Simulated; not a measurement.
# AgBr: stress in a strained cell

Aim: deform AgBr (equal xy, yz and zx engineering shear strains of +2 %) and compute stress, forces and field gradients with LAPW, PAW and all-electron datasets made for the crystal.

Method: DFT PBE, scalar-relativistic.

## 1. The structure to begin with

Symmetry: Fm-3m, No. 225, cubic system. The conventional cell has a = 5.772 Å, b = 5.772 Å, c = 5.772 Å, α = 90.00°, β = 90.00°, γ = 90.00°. Around Ag (site symmetry m-3m) lie 6 Br at 2.89 Å. Around Br (site symmetry m-3m) lie 6 Ag at 2.89 Å.

Structure file:

```
Ag Br
1.0
     0.00000    2.88605    2.88605
     2.88605    0.00000    2.88605
     2.88605    2.88605    0.00000
Ag Br
1 1
Direct
  0.50000 0.50000 0.50000
  0.00000 0.00000 0.00000
```

Atoms are numbered in the order of the input: Ag1, Br2.

## 2. The deformed structure

Space group Fm-3m before, R-3m after.

## 3. LAPW, all electrons

The input, input.yaml:

```yaml
crystal:
  lattice:
    - [0.057721, 2.9149105, 2.9149105]
    - [2.9149105, 0.057721, 2.9149105]
    - [2.9149105, 2.9149105, 0.057721]
  atoms:
    - { symbol: Ag, position: [0.5, 0.5, 0.5] }
    - { symbol: Br, position: [0.0, 0.0, 0.0] }
kpoints:
  mp_grid: { grid: [7, 7, 7] }
  band_path:
    path:
      - [0.0, 0.0, 0.0]
      - [0.5, 0.5, 0.5]
      - [0.2451701269, 0.5, 0.7548298731]
      - [-0.2451701269, 0.2451701269, 0.5]
      - [0.0, 0.0, 0.5]
      - [0.0, 0.0, 0.0]
      - [-0.3725850634, 0.0, 0.3725850634]
      - [0.0, 0.3725850634, 0.6274149366]
      - [0.0, 0.5, 0.5]
    npoints: 5
scf:
  occupations: { method: fermi_dirac, width: 0.03 }
hamiltonian:
  xc: pbe
  pseudopotentials: { kind: all_electron, lapw: { basis_error: 0.0005 } }
output:
  forces: true
  stress: true
  eigenvalues: true
```

Command:

```console
dft run input.yaml --threads 1 --pin off --max-ram 3072MiB --backend cpu --events-out ev --progress --plain --runs-dir out
```

Standard output, shortened:

```text
LAPW: plane waves up to 7.751 Å⁻¹, error target 5.0e-4 eV per atom; small_component_spin mean_spin; Br in spheres of 1.364 Å, 25 of its electrons in bands, Dirac shells []; Ag in spheres of 1.522 Å, 19 of its electrons in bands, Dirac shells []
[...]
Pseudopotentials: kind: all_electron
Pseudopotential: Ag, LAPW, valence charge 19, Koelling and Harmon's equation, gaussian nucleus
Pseudopotential: Br, LAPW, valence charge 25, Koelling and Harmon's equation, gaussian nucleus
Functional definition: PBE
[...]
Crystal: 2 atoms, lattice volume = 48.063 Å³
Basis set: ecut = 228.8941886927094 eV, 357 PW (Γ), FFT grids on a1−a3, a2−a3, a3, exchange–correlation at level 2
Bands: 27, of which v1, the nominal top of the filled ones, is band 22 counted from 1 (21 counted from 0)
Symmetry: 12 space group operations
Space group: R-3m (ITA 166), of the structure as read, at distance tolerance 3.6e-5 Å
k-points: 44 of 343
[...]
SCF iter   1: F=—  HF=-215582.195427 eV  |F-HF|=—  |Δ(HF+E_count)|=         —  Δρ=1.51e-2  dr2=2.34e-1  ethr=5.30e-4  ⟨swp⟩=2.6  Hψ=7584  notcnv=0
[...]
SCF iter   7: F=-215582.077559 eV  HF=-215582.077559 eV  |F-HF|=2.34e-8  |Δ(HF+E_count)|=   1.46e-6  Δρ=4.07e-6  dr2=8.57e-9  ethr=1.88e-9  ⟨swp⟩=3.0  Hψ=3625  notcnv=0
[...]
NSCF: frozen V_eff on 41 k-points
SCF converged after 7 iterations
Free energy (F): -215582.077559 eV
[...]
E sigma→0 (E₀):  -215582.077559 eV
Entropy (-TS):   -0.000000 eV (-0.000 meV/atom)
Fermi energy:    10.118843 eV
[...]
--- Forces (eV/Å), atoms counted from 1 ---
  atom   1  Ag     0.00000000    -0.00000000    -0.00000000
  atom   2  Br    -0.00000000     0.00000000    -0.00000000
[...]
--- Stress (GPa, compression-positive) ---
        1.517201      -0.141096      -0.141096
       -0.141096       1.517201      -0.141096
       -0.141096      -0.141096       1.517201
  P = ⅓ Tr σ = 1.5172 GPa (15.172 kbar)
--- Band table (eV; the first three rows and the last of 44) ---
  k-point 0: bands = ["-222.0916", "-157.5128", "-157.5042", "-157.5042", "-80.2810", "-50.8042", "-50.8025", "-50.8025", "-50.7958", "-50.7958", "-43.8104", "-43.8104", "-43.8078", "-5.2120", "7.0109", "7.0300", "7.0300", "7.0556", "7.0556", "7.7884", "7.9441", "7.9441", "10.4386", [...]
[...]
```

Wall time 14 s (1 thread of Intel Xeon Platinum 8375C at 2.90GHz (Ice Lake), shared host); peak memory 0.37 GiB.

In short: pressure 1.52 GPa; gap 0.66 eV, indirect from L to Γ.

## 4. PAW with frozen cores

The input, input.yaml:

```yaml
crystal:
  lattice:
    - [0.057721, 2.9149105, 2.9149105]
    - [2.9149105, 0.057721, 2.9149105]
    - [2.9149105, 2.9149105, 0.057721]
  atoms:
    - { symbol: Ag, position: [0.5, 0.5, 0.5] }
    - { symbol: Br, position: [0.0, 0.0, 0.0] }
kpoints:
  mp_grid: { grid: [7, 7, 7] }
scf:
  occupations: { method: fermi_dirac, width: 0.03 }
hamiltonian:
  xc: pbe
  pseudopotentials: { kind: paw }
output:
  forces: true
  stress: true
  eigenvalues: true
  efg: { contact_densities: true }
```

Command:

```console
dft run input.yaml --threads 1 --pin off --max-ram 3072MiB --backend cpu --events-out ev --progress --plain --runs-dir out
```

Standard output, shortened:

```text
Ag: output.efg is read without spin–orbit coupling, which moves field gradients at and beside such atoms by some per cent and up to a factor of two; PAW files take it under magnetization.noncollinear and magnetization.spin_orbit
[...]
Pseudopotentials: kind: paw
Pseudopotential: Ag, paw, valence charge 19, recommended cutoff 420 eV (normal)
Pseudopotential: Br, paw, valence charge 7, recommended cutoff 420 eV (normal)
[... 1 set-up line as earlier in the session ...]
[...]
Crystal: 2 atoms, lattice volume = 48.063 Å³
Basis set: ecut = 420 eV, 947 PW (Γ), exchange–correlation on 60×60×60 points (8 copies of the dense FFT grid, shifted against one another)
Bands: 17, of which v1, the nominal top of the filled ones, is band 13 counted from 1 (12 counted from 0)
[... 2 set-up lines as earlier in the session ...]
k-points: 44 of 343
[...]
  atom   1  Ag     0.00000000     0.00000000     0.00000000
  atom   2  Br     0.00000000     0.00000000    -0.00000000
[...]
--- Stress (GPa, compression-positive) ---
        1.517656      -0.140916      -0.140916
       -0.140916       1.517656      -0.140916
       -0.140916      -0.140916       1.517656
  P = ⅓ Tr σ = 1.5177 GPa (15.177 kbar)
--- PAW observables at the nuclei: V_zz in 10²¹ V/m², potentials from the cell's mean, atoms counted from 1 ---
  atom   1  Ag V_zz =    -0.415541   η = 0.0000   by run symmetry: allowed
            electrostatic potential = -7476.012050 V   contact ρ = 948351.643213 e/Å³
  atom   2  Br V_zz =    +2.022192   η = 0.0000   by run symmetry: allowed
            electrostatic potential = -4909.764235 V   contact ρ = 293247.362224 e/Å³
--- Band table (eV; the first three rows and the last of 44) ---
  k-point 0: bands = ["-82.1070", "-45.6385", "-45.6385", "-45.6357", "-7.0419", "5.1799", "5.1987", "5.1987", "5.2245", "5.2245", "5.9578", "6.1135", "6.1135", "8.6070", "17.6229", "17.9860", "17.9860"]
[...]
```

It took 2.8 s on 1 thread of Intel Xeon Platinum 8375C at 2.90GHz (Ice Lake), shared host; peak memory 0.4 GiB.

Read from it: pressure 1.52 GPa; gap on the k mesh 0.73 eV (an odd mesh misses the zone boundary); Vzz Ag1 -0.42 (η = 0.00), Br2 2.02 (η = 0.00) (10²¹ V/m²).

## 5. All-electron PAW on datasets made for the crystal

input.yaml: that of step 4 with these lines changed.

```diff
@@ -14,3 +14,3 @@
   xc: pbe
-  pseudopotentials: { kind: paw }
+  pseudopotentials: { kind: all_electron, datasets: crystal }
 output:
```

Command:

```console
dft run input.yaml --threads 1 --pin off --max-ram 3072MiB --backend cpu --events-out ev --progress --plain --runs-dir out
```

Standard output, shortened:

```text
[...]
Ag: output.efg is read without spin–orbit coupling, which moves field gradients at and beside such atoms by some per cent and up to a factor of two; PAW files take it under magnetization.noncollinear and magnetization.spin_orbit
[...]
[... 1 set-up line as earlier in the session ...]
Pseudopotential: Ag, paw, valence charge 19, recommended cutoff 260 eV (normal), Koelling and Harmon's equation, gaussian nucleus
Pseudopotential: Br, paw, valence charge 7, recommended cutoff 260 eV (normal), Koelling and Harmon's equation, gaussian nucleus
[... 1 set-up line as earlier in the session ...]
[...]
Crystal: 2 atoms, lattice volume = 48.063 Å³
Basis set: ecut = 260 eV, 465 PW (Γ), exchange–correlation on 48×48×48 points (8 copies of the dense FFT grid, shifted against one another)
Bands: 13, of which v1, the nominal top of the filled ones, is band 9 counted from 1 (8 counted from 0)
[... 1 set-up line as earlier in the session ...]
[...]
  atom   1  Ag    -0.00000000     0.00000000     0.00000000
  atom   2  Br     0.00000000     0.00000000     0.00000000
[...]
--- Stress (GPa, compression-positive) ---
        1.518870      -0.140942      -0.140942
       -0.140942       1.518870      -0.140942
       -0.140942      -0.140942       1.518870
  P = ⅓ Tr σ = 1.5189 GPa (15.189 kbar)
  It holds what live shells' own plane waves past their cutoff add
--- PAW observables at the nuclei: V_zz in 10²¹ V/m², potentials from the cell's mean, atoms counted from 1 ---
  atom   1  Ag V_zz =    -0.414304   η = 0.0000   by run symmetry: allowed
            electrostatic potential = -7475.949711 V   contact ρ = 948354.204149 e/Å³
  atom   2  Br V_zz =    +2.014741   η = 0.0000   by run symmetry: allowed
            electrostatic potential = -4909.660307 V   contact ρ = 293321.548344 e/Å³
--- Band table (eV; the first three rows and the last of 44) ---
  k-point 0: bands = ["-5.2120", "7.0110", "7.0301", "7.0301", "7.0557", "7.0557", "7.7885", "7.9441", "7.9441", "10.4387", "19.4552"]
[...]
```

Wall time 5.3 s (1 thread of Intel Xeon Platinum 8375C at 2.90GHz (Ice Lake), shared host); peak memory 0.48 GiB.

This run gives: pressure 1.52 GPa; gap on the k mesh 0.73 eV (an odd mesh misses the zone boundary); Vzz Ag1 -0.41 (η = 0.00), Br2 2.01 (η = 0.00) (10²¹ V/m²).

## 6. Side by side

Stress (GPa, compression positive):

```csv
method,xx,yy,zz,yz,xz,xy
LAPW,1.52,1.52,1.52,-0.14,-0.14,-0.14
PAW,1.52,1.52,1.52,-0.14,-0.14,-0.14
crystal datasets,1.52,1.52,1.52,-0.14,-0.14,-0.14
```

```
          method  pressure (GPa)  gap on the k mesh (eV)  Vzz Ag1 (10²¹ V/m²)  Vzz Br2 (10²¹ V/m²)  SCF cycles, all passes
            LAPW            1.52                    0.73                    –                    –                       7
             PAW            1.52                    0.73                -0.42                 2.02                       6
crystal datasets            1.52                    0.73                -0.41                 2.01                       8
```

## 7. Summary of results

| quantity | value |
| --- | --- |
| pressure | LAPW 1.52, PAW 1.52, crystal datasets 1.52 GPa |
| largest shear or deviatoric stress (LAPW) | 0.14 GPa |

The largest part of the stress beyond the pressure is 0.14 GPa in size; the atoms are carried along and not relaxed. No run of the undeformed cell stands beside it, so the pressure holds what the given cell had before the change. PAW: stress within 0.01 GPa of LAPW. Crystal datasets: stress within 0.01 GPa of LAPW.
